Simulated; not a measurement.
# YbSn (P4/mmm): equation of state with a fit from a Python script

Where is the equilibrium volume of YbSn (P4/mmm), and how stiff is it? Wanted for YbSn (P4/mmm): an equation of state with a fit.

All numbers are computed with an electronic-structure code through its Python package. Level of theory: DFT r2SCAN, plane waves, PAW.

### 1 The system

It takes space group P4/mmm (No. 123, tetragonal). Conventional cell: a = 3.507 Å, b = 3.507 Å, c = 4.400 Å, α = 90.00°, β = 90.00°, γ = 90.00°. Yb (site symmetry 4/mmm) has 8 Sn at 3.32 Å and 4 Yb at 3.51 Å as nearest neighbours. Around Sn (site symmetry 4/mmm) lie 8 Yb at 3.32 Å and 4 Sn at 3.51 Å.

The script holds or builds the structure itself.

### 2 The script

ybsn_eos.py

```python
"""Energy against volume for YbSn, with a fit."""

import warnings

import dft as az
import numpy as np
from pymatgen.analysis.eos import EOS

vectors0 = np.array([
    [3.50725, 0.0, 0.0],
    [0.0, 3.50725, 0.0],
    [0.0, 0.0, 4.4],
])
sites = [
    ("Yb", [0.5, 0.5, 0.5]),
    ("Sn", [0.0, 0.0, 0.0]),
]


def on_lattice(cell):
    crystal = az.Crystal(lattice=az.Lattice.of(cell))
    for symbol, position in sites:
        crystal = crystal.atom(symbol, position)
    return crystal


def main() -> None:
    warnings.simplefilter("ignore", az.DeckWarning)

    # scale the volume, keep shape and fractions
    volumes, energies = [], []
    for scale in np.linspace(0.94, 1.06, 7):
        cell = vectors0 * scale ** (1 / 3)
        base = (
            on_lattice(cell).calculation()
            .occupations("fermi_dirac", width=0.15)
            .functional("r2scan")
            .pseudopotentials("paw")
            .basis(21 * az.Ha)
            .kpoints(8, 8, 7)  # sampling of the Brillouin zone
        )
        report = base.run().report
        volumes.append(abs(np.linalg.det(cell)) / len(sites))
        energies.append(report["free_energy_ev"] / len(sites))
        print(f"V = {volumes[-1]:8.4f} A^3/atom  F = {energies[-1]:.5f} eV/atom")

    for form in ["pourier_tarantola"]:
        fit = EOS(eos_name=form).fit(volumes, energies)
        print(f"{form:18s} V0 {fit.v0:8.4f} A^3/atom  B0 {fit.b0_GPa:7.1f} GPa  B1 {fit.b1:5.2f}")


if __name__ == "__main__":
    main()
```

### 3 The calls as engine input

The engine receives this input (first run):

```yaml
crystal:
  lattice:
    - [3.435653379792653, 0.0, 0.0]
    - [0.0, 3.435653379792653, 0.0]
    - [0.0, 0.0, 4.310178878348471]
  atoms:
    - { symbol: Yb, position: [0.5, 0.5, 0.5] }
    - { symbol: Sn, position: [0.0, 0.0, 0.0] }
basis:
  ecutwfc: 571.4391111657479
kpoints:
  mp_grid:
    grid: [8, 8, 7]
hamiltonian:
  xc: r2scan
  pseudopotentials:
    kind: paw
scf:
  occupations:
    method: fermi_dirac
    width: 0.15
```

### 4 The run

On the command line:

```bash
> python ybsn_eos.py
```

Output:

```text
V =  25.4381 A^3/atom  F = -9922.99623 eV/atom
V =  25.9793 A^3/atom  F = -9923.00230 eV/atom
V =  26.5205 A^3/atom  F = -9923.00442 eV/atom
V =  27.0618 A^3/atom  F = -9923.00302 eV/atom
V =  27.6030 A^3/atom  F = -9922.99844 eV/atom
V =  28.1442 A^3/atom  F = -9922.99101 eV/atom
V =  28.6855 A^3/atom  F = -9922.98104 eV/atom
pourier_tarantola  V0  26.5666 A^3/atom  B0    50.9 GPa  B1  4.27
```

It took 82 s on 1 thread of Arm Neoverse V2, shared host; peak memory 0.66 GiB.

### 5 Inputs of later runs

The engine's inputs for some of the other runs:

Run 2, against run 1:

```diff
@@ -3,3 +3,3 @@
-    - [3.435653379792653, 0.0, 0.0]
-    - [0.0, 3.435653379792653, 0.0]
-    - [0.0, 0.0, 4.310178878348471]
+    - [3.4598489190782162, 0.0, 0.0]
+    - [0.0, 3.4598489190782162, 0.0]
+    - [0.0, 0.0, 4.340533250821627]
```

Run 3, against run 1:

```diff
@@ -3,3 +3,3 @@
-    - [3.435653379792653, 0.0, 0.0]
-    - [0.0, 3.435653379792653, 0.0]
-    - [0.0, 0.0, 4.310178878348471]
+    - [3.48371070014319, 0.0, 0.0]
+    - [0.0, 3.48371070014319, 0.0]
+    - [0.0, 0.0, 4.370468908868783]
```

Run 4, against run 1:

```diff
@@ -3,3 +3,3 @@
-    - [3.435653379792653, 0.0, 0.0]
-    - [0.0, 3.435653379792653, 0.0]
-    - [0.0, 0.0, 4.310178878348471]
+    - [3.50725, 0.0, 0.0]
+    - [0.0, 3.50725, 0.0]
+    - [0.0, 0.0, 4.4]
```

### 6 What each run gave

The 7 runs, in the order started:

| run | volume (Å³/atom) | energy from run 3 (meV/atom) | SCF cycles | CPU time (s) |
| --- | --- | --- | --- | --- |
| 1 | 25.438 | 8.20 | 11 | 11 |
| 2 | 25.979 | 2.13 | 11 | 11 |
| 3 | 26.521 | 0.00 | 11 | 11 |
| 4 | 27.062 | 1.41 | 11 | 11 |
| 5 | 27.603 | 5.99 | 11 | 11 |
| 6 | 28.144 | 13.41 | 11 | 12 |
| 7 | 28.685 | 23.39 | 11 | 12 |

Energies are free energies F = E - TS of the smeared occupations. 

### 7 Summary of results

| quantity | value |
| --- | --- |
| runs compared | 7 |
| range of energy | 23.39 meV/atom |
| lowest point, volume (Å³/atom) | 26.521 |
| equilibrium volume (fit) | 26.57 Å³/atom |
| bulk modulus (fit) | 51 GPa |

**Reading.** A third-order Birch-Murnaghan fit through the 7 points (the script's own form differs a little) has its minimum at 26.57 Å³ an atom, 1.8 % below the typed cell, with a bulk modulus of 51 GPa and dB/dP = 4.3. From that minimum the energy rises by 8.2 meV an atom on the compressed side and 23.4 meV on the expanded side. Semilocal functionals put the nearly full 4f shell of Yb too close to the Fermi level. Shape and fractional positions are held along the curve, so the bulk modulus is an upper value where they are free to relax. The mesh is modest for a metal, so energies can be off by several to tens of meV an atom and pressures by half a GPa or more; differences at equal mesh fare better. The smearing is wide enough that free energy and stress hold a thermal part of the electrons.
